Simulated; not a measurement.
**WSe2: rattled cells**

The task, for WSe2: compute energies and forces of randomly disturbed cells.

Program: an electronic-structure code. Level of theory: DFT PBEsol, scalar-relativistic, plane waves, PAW. These are calculated values, not measurements.

1 further run of the same task is left out (set aside as unsound or not needed). Runs told in other sessions of the task aren't counted.

## (1) The structure to begin with

Symmetry: P-6m2, No. 187, hexagonal system. The conventional cell has a = 3.271 Å, b = 3.271 Å, c = 29.185 Å, α = 90.00°, β = 90.00°, γ = 120.00°. W (site symmetry -6m2) is surrounded by 6 Se at 2.52 Å. W (site symmetry 3m) has 6 Se at 2.52 Å in its first shell of neighbours. Se (site symmetry 3m) is surrounded by 3 W at 2.52 Å.

As a file:

```
W Se
1.0
     3.27090    0.00000    0.00000
    -1.63545    2.83268    0.00000
     0.00000    0.00000   29.18475
W Se
3 6
Direct
  0.66667 0.33333 0.00000
  0.33333 0.66667 0.77346
  0.33333 0.66667 0.22654
  0.33333 0.66667 0.05737
  0.66667 0.33333 0.83084
  0.66667 0.33333 0.28383
  0.33333 0.66667 0.94263
  0.66667 0.33333 0.71617
  0.66667 0.33333 0.16916
```

It goes back to an entry of the Materials Project, which need not be the stable form.

It is the result of an earlier relaxation at this level (volume 30.05 Å³/atom; gap on the mesh: 1.25 eV).

## (2) The undisturbed cell

Input file input.yaml:

```yaml
crystal:
  lattice:
    - [3.2709028599, 0.0, 0.0]
    - [-1.6354514299, 2.83268497, 0.0]
    - [0.0, 0.0, 29.1847504091]
  atoms:
    - { symbol: W, position: [0.6666666667, 0.3333333333, 0.0] }
    - { symbol: W, position: [0.3333333333, 0.6666666667, 0.7734641576] }
    - { symbol: W, position: [0.3333333333, 0.6666666667, 0.2265358424] }
    - { symbol: Se, position: [0.3333333333, 0.6666666667, 0.0573689705] }
    - { symbol: Se, position: [0.6666666667, 0.3333333333, 0.830840305] }
    - { symbol: Se, position: [0.6666666667, 0.3333333333, 0.2838341585] }
    - { symbol: Se, position: [0.3333333333, 0.6666666667, 0.9426310295] }
    - { symbol: Se, position: [0.6666666667, 0.3333333333, 0.7161658415] }
    - { symbol: Se, position: [0.6666666667, 0.3333333333, 0.169159695] }
basis:
  ecutwfc: 420
kpoints:
  mp_grid: { grid: [12, 12, 1] }
hamiltonian:
  xc: pbesol
scf:
  occupations: { method: gaussian, width: 0.05 }
output:
  forces: true
  stress: true
  eigenvalues: true
```

Launch:

```sh
$ dft run input.yaml --threads 2 --pin off --max-ram 5120MiB --backend cpu --events-out ev --progress --plain --runs-dir out
```

The program printed:

```text
Warning: RAYON_NUM_THREADS=2 ignored (pool sized by the plan → 2); use --threads N
Engine: dft, aarch64-unknown-linux-gnu
Pseudopotentials: kind: paw
Pseudopotential: W, paw, valence charge 14, recommended cutoff 420 eV (normal), W.paw
Pseudopotential: Se, paw, valence charge 16, recommended cutoff 420 eV (normal), Se.paw
Functional definition: PBEsol
  exchange = pbesol_x
  correlation = pbesol_c
Crystal: 9 atoms, lattice volume = 270.409 Å³
Basis set: ecut = 420 eV, 5413 PW (Γ), exchange–correlation on 48×48×400 points (8 copies of the dense FFT grid, shifted against one another)
Bands: 83, of which v1, the nominal top of the filled ones, is band 69 counted from 1 (68 counted from 0)
Symmetry: 12 space group operations
Space group: P-6m2 (ITA 187), of the structure as read, at distance tolerance 6.5e-5 Å
k-points: 19 of 144 (time reversal used)
Non-local potential: W, projectors of the file, l = 0: 3, l = 1: 2, l = 2: 2, l = 3: 1
Non-local potential: Se, projectors of the file, l = 0: 2, l = 1: 2, l = 2: 3, l = 3: 1
PAW form: soft (Blöchl's): semilocal exchange-correlation on the pseudo side does not see the compensation charge
PAW frozen core: W, regenerated for the run's functional, and the local potential with it (the file was generated under x = pbe(κ = 0.804, μ = 0.2195149727645171), c = pbe(β = 0.06672455060314922))
PAW frozen core: Se, regenerated for the run's functional, and the local potential with it (the file was generated under x = pbe(κ = 0.804, μ = 0.2195149727645171), c = pbe(β = 0.06672455060314922))
PAW one-centre angular grid: W, 590 points (default); XC on 64 Gauss nodes
PAW one-centre angular grid: Se, 590 points (default); XC on 64 Gauss nodes
Initial density: superposition of atomic densities (neutral atoms: chi_scale 0, normalization atom), corrected by the library's trained network
Initial wavefunctions: pseudopotential atomic-orbital guess
Functional: x = pbesol(κ = 0.804, μ = 0.12345679012345678), c = pbesol(β = 0.046)
SCF iter   1: F=—  HF=-63320.263049 eV  |F-HF|=—  |Δ(HF+E_count)|=         —  Δρ=4.39e-3  dr2=9.86e-2  ethr=1.77e-3  ⟨swp⟩=7.7  Hψ=6067  notcnv=0  defer=9
preconditioner: auto → Resta (q_TF=auto, 2.439 Å⁻¹)  ε∞=4.6  [insulator: Δε(μ)=1.216 eV  Ē_g=8.760 eV  σ=0.050 eV  W_gap=1.00  n_scr=76 (ndim 8)  ℏωp=16.6 eV  f_vac=0.343  D(μ)=0.00/eV (n_scr^D=0)  ε∞_Penn≈4.6  vacuum switching on, ρ_ref=5.6e-3 e/Å³]
SCF iter   2: F=—  HF=-63320.258076 eV  |F-HF|=—  |Δ(HF+E_count)|=   4.97e-3  Δρ=2.45e-3  dr2=2.23e-2  ethr=7.15e-5  ⟨swp⟩=2.0  Hψ=2480  notcnv=0  defer=104
SCF iter   3: F=—  HF=-63320.258268 eV  |F-HF|=—  |Δ(HF+E_count)|=   1.92e-4  Δρ=1.51e-3  dr2=2.91e-3  ethr=1.61e-5  ⟨swp⟩=2.0  Hψ=1878  notcnv=0  defer=66
automatic band count: iteration 3 solves 81 bands in place of 83: the levels show a gap, and the empty bands left out lie too high to hold charge; the band table lists the bands solved (type scf.n_extra_bands for more)
SCF iter   4: F=—  HF=-63320.260182 eV  |F-HF|=—  |Δ(HF+E_count)|=   1.91e-3  Δρ=3.84e-4  dr2=8.39e-4  ethr=2.11e-6  ⟨swp⟩=2.7  Hψ=2432  notcnv=0  defer=66
SCF iter   5: F=—  HF=-63320.260229 eV  |F-HF|=—  |Δ(HF+E_count)|=   4.69e-5  Δρ=9.41e-5  dr2=5.37e-5  ethr=6.08e-7  ⟨swp⟩=2.1  Hψ=1878  notcnv=0  defer=66
SCF iter   6: F=—  HF=-63320.259997 eV  |F-HF|=—  |Δ(HF+E_count)|=   2.33e-4  Δρ=3.89e-5  dr2=9.03e-6  ethr=3.89e-8  ⟨swp⟩=2.4  Hψ=2504  notcnv=0  defer=66
SCF iter   7: F=—  HF=-63320.260000 eV  |F-HF|=—  |Δ(HF+E_count)|=   3.57e-6  Δρ=1.53e-5  dr2=1.37e-6  ethr=6.54e-9  ⟨swp⟩=2.0  Hψ=2233  notcnv=0  defer=66
SCF iter   8: F=—  HF=-63320.260001 eV  |F-HF|=—  |Δ(HF+E_count)|=   9.77e-7  Δρ=6.25e-6  dr2=3.30e-7  ethr=9.92e-10  ⟨swp⟩=2.0  Hψ=2032  notcnv=0  defer=66
SCF iter   9: F=—  HF=-63320.260001 eV  |F-HF|=—  |Δ(HF+E_count)|=   7.34e-8  Δρ=4.61e-6  dr2=1.71e-7  ethr=7.25e-11  ⟨swp⟩=11.2  Hψ=7024  notcnv=0
SCF iter  10: F=-63320.260001 eV  HF=-63320.260001 eV  |F-HF|=1.08e-9  |Δ(HF+E_count)|=   8.16e-9  Δρ=1.21e-6  dr2=6.93e-9  ethr=7.25e-11  ⟨swp⟩=4.5  Hψ=4864  notcnv=0
SCF 1 converged in 10 iterations: F = -63320.260001 eV  dr2 = 6.93e-9
SCF converged after 10 iterations
Free energy (F): -63320.260001 eV
Harris-Foulkes:  -63320.260001 eV  (|F-HF|=1.08e-9)
Internal energy: -63320.260001 eV  (E = F + TS)
E sigma→0 (E₀):  -63320.260001 eV
Fermi energy:    7.509471 eV
--- Per-component energies (eV) ---
  E_band       = -3337.595904
  E_kinetic    = 2070.184488
  E_local      = -119941.149325  (includes V_loc(G=0)·N_el)
  E_nonlocal   = -3543.136621
  E_hartree    = 59231.712623
  E_xc         = -1419.240054
  E_vxc        = -1309.190078  (∫ρ·V_xc dr)
  E_paw        = -36516.935241  (= ΣΔE_a)
  E_vpaw       = 922.299334  (= ΣTr[D̂ρ^β])
  E_aug_tail   = -0.003839  (compensation charges beyond the density's cutoff)
  E_ewald      = 36791.591890
  E_core_change = 6.716079  (= ΣΔE_core)
  E_smearing   = -0.000000  (= −TS)
  E_closure    = 0.000000  (closes the sum)
  Σ components = -63320.260001   (vs F -63320.260001, Δ=0.00e0)
--- Forces (eV/Å), atoms counted from 1 ---
  atom   1  W      0.00000000    -0.00000000     0.00000000
  atom   2  W     -0.00000000     0.00000000    -0.00075373
  atom   3  W     -0.00000000     0.00000000     0.00075373
  atom   4  Se    -0.00000000     0.00000000     0.00003989
  atom   5  Se     0.00000000    -0.00000000     0.00111045
  atom   6  Se     0.00000000    -0.00000000    -0.00042807
  atom   7  Se    -0.00000000     0.00000000    -0.00003989
  atom   8  Se     0.00000000    -0.00000000     0.00042807
  atom   9  Se     0.00000000    -0.00000000    -0.00111045
  max |Σ_I F_I| component: 2.31e-17 eV/Å
--- Stress (GPa, compression-positive) ---
       -0.005794       0.000000       0.000000
        0.000000      -0.005794       0.000000
        0.000000       0.000000      -0.004827
  P = ⅓ Tr σ = -0.0055 GPa (-0.055 kbar)
--- Band table (eV; the first three rows and the last of 19) ---
  k-point 0: bands = ["-67.1279", "-67.1252", "-67.1252", "-40.8016", "-40.8016", "-40.8010", "-40.8010", "-40.7964", "-40.7964", "-40.7964", "-40.7964", "-40.7835", "-40.7835", "-40.7835", "-40.7835", "-40.7724", "-40.7724", "-40.7712", "-40.7712", "-40.7670", "-40.7670", "-40.7670", "-40.7670", "-40.7605", "-40.7583", "-40.7546", "-40.7546", "-40.7502", "-40.7502", "-40.7502", "-40.7502", "-40.7363", "-40.7363", "-31.4285", "-31.4261", "-31.4261", "-31.2741", "-31.2741", "-31.2714", "-31.2714", "-31.2714", "-31.2714", "-8.2288", "-8.1564", "-8.0873", "-6.9867", "-6.8582", "-6.7494", "0.0627", "0.3910", "0.7387", "3.7492", "4.4109", "4.4109", "4.4159", "4.4159", "4.4196", "4.4196", "4.4443", "5.2671", "5.5636", "5.5636", "5.5793", "5.5793", "5.5922", "5.5922", "6.0890", "6.5998", "6.8874", "9.7817", "9.7817", "9.7983", "9.7983", "9.8161", "9.8161", "9.9341", "9.9341", "9.9971", "9.9971", "10.0437", "10.0437"]
  k-point 1: bands = ["-67.1271", "-67.1244", "-67.1244", "-40.8015", "-40.8013", "-40.8010", "-40.8007", "-40.7964", "-40.7964", "-40.7961", "-40.7961", "-40.7835", "-40.7835", "-40.7831", "-40.7831", "-40.7724", "-40.7724", "-40.7714", "-40.7712", "-40.7671", "-40.7671", "-40.7670", "-40.7670", "-40.7603", "-40.7581", "-40.7545", "-40.7545", "-40.7503", "-40.7503", "-40.7503", "-40.7503", "-40.7361", "-40.7361", "-31.4250", "-31.4225", "-31.4225", "-31.2912", "-31.2886", "-31.2886", "-31.2780", "-31.2754", "-31.2754", "-8.1207", "-8.0486", "-7.9795", "-6.9290", "-6.8035", "-6.6977", "0.2000", "0.5267", "0.8756", "3.6305", "4.0853", "4.0939", "4.1005", "4.2432", "4.5145", "4.5215", "4.5271", "4.7997", "5.3786", "5.3963", "5.4110", "5.5299", "5.5676", "5.7741", "6.1065", "6.5526", "6.7654", "9.5045", "9.5383", "9.5555", "9.5556", "9.6145", "9.6562", "9.7680", "9.8324", "9.9033", "9.9723", "10.0064", "10.0200"]
  k-point 2: bands = ["-67.1250", "-67.1224", "-67.1224", "-40.8014", "-40.8012", "-40.8004", "-40.7998", "-40.7964", "-40.7964", "-40.7952", "-40.7952", "-40.7835", "-40.7835", "-40.7823", "-40.7823", "-40.7726", "-40.7726", "-40.7719", "-40.7713", "-40.7674", "-40.7674", "-40.7671", "-40.7671", "-40.7599", "-40.7577", "-40.7541", "-40.7541", "-40.7507", "-40.7507", "-40.7504", "-40.7504", "-40.7357", "-40.7357", "-31.4153", "-31.4129", "-31.4129", "-31.3378", "-31.3352", "-31.3352", "-31.2888", "-31.2862", "-31.2862", "-7.8101", "-7.7391", "-7.6709", "-6.7633", "-6.6470", "-6.5504", "0.5828", "0.9019", "1.2512", "3.2927", "3.3000", "3.3340", "3.3364", "3.7529", "4.0710", "4.8000", "4.8124", "4.8242", "4.9486", "4.9707", "4.9881", "5.2597", "5.3988", "5.7039", "6.0348", "6.2639", "6.3512", "8.7552", "8.9386", "9.1639", "9.3028", "9.4437", "9.4894", "9.5237", "9.5904", "9.5972", "10.3474", "10.4124", "10.4601"]
  k-point 18: bands = ["-67.1151", "-67.1124", "-67.1124", "-40.7997", "-40.7984", "-40.7982", "-40.7981", "-40.7941", "-40.7941", "-40.7934", "-40.7933", "-40.7811", "-40.7811", "-40.7804", "-40.7804", "-40.7744", "-40.7735", "-40.7725", "-40.7723", "-40.7687", "-40.7687", "-40.7681", "-40.7681", "-40.7581", "-40.7556", "-40.7521", "-40.7521", "-40.7519", "-40.7519", "-40.7514", "-40.7514", "-40.7337", "-40.7337", "-31.4629", "-31.4604", "-31.4604", "-31.4344", "-31.4317", "-31.4317", "-31.3689", "-31.3664", "-31.3664", "-5.7666", "-5.7579", "-5.7579", "-5.6824", "-5.6718", "-5.6717", "1.1880", "1.2459", "1.3013", "1.3652", "1.3831", "1.3894", "2.2074", "2.2953", "2.3690", "2.8623", "2.8712", "2.9935", "3.3181", "3.4231", "3.4896", "4.3508", "4.3929", "4.4197", "6.6618", "6.7415", "6.8189", "8.4457", "8.4470", "8.4471", "9.1320", "9.5121", "9.9039", "10.2542", "10.2837", "10.3441", "11.6218", "11.6858", "11.8331"]
```

It took 19 s on 2 threads of Arm Neoverse V2, shared host; peak memory 0.71 GiB.

Reference values: F = -63320.2600 eV; pressure -0.01 GPa; largest force 0.001 eV/Å; gap on the mesh 1.25 eV.

## (3) The scan: rattled cells

All atoms are moved at random with no net shift, in some cells together with a random strain.

(Continued in part 2 of 2.)
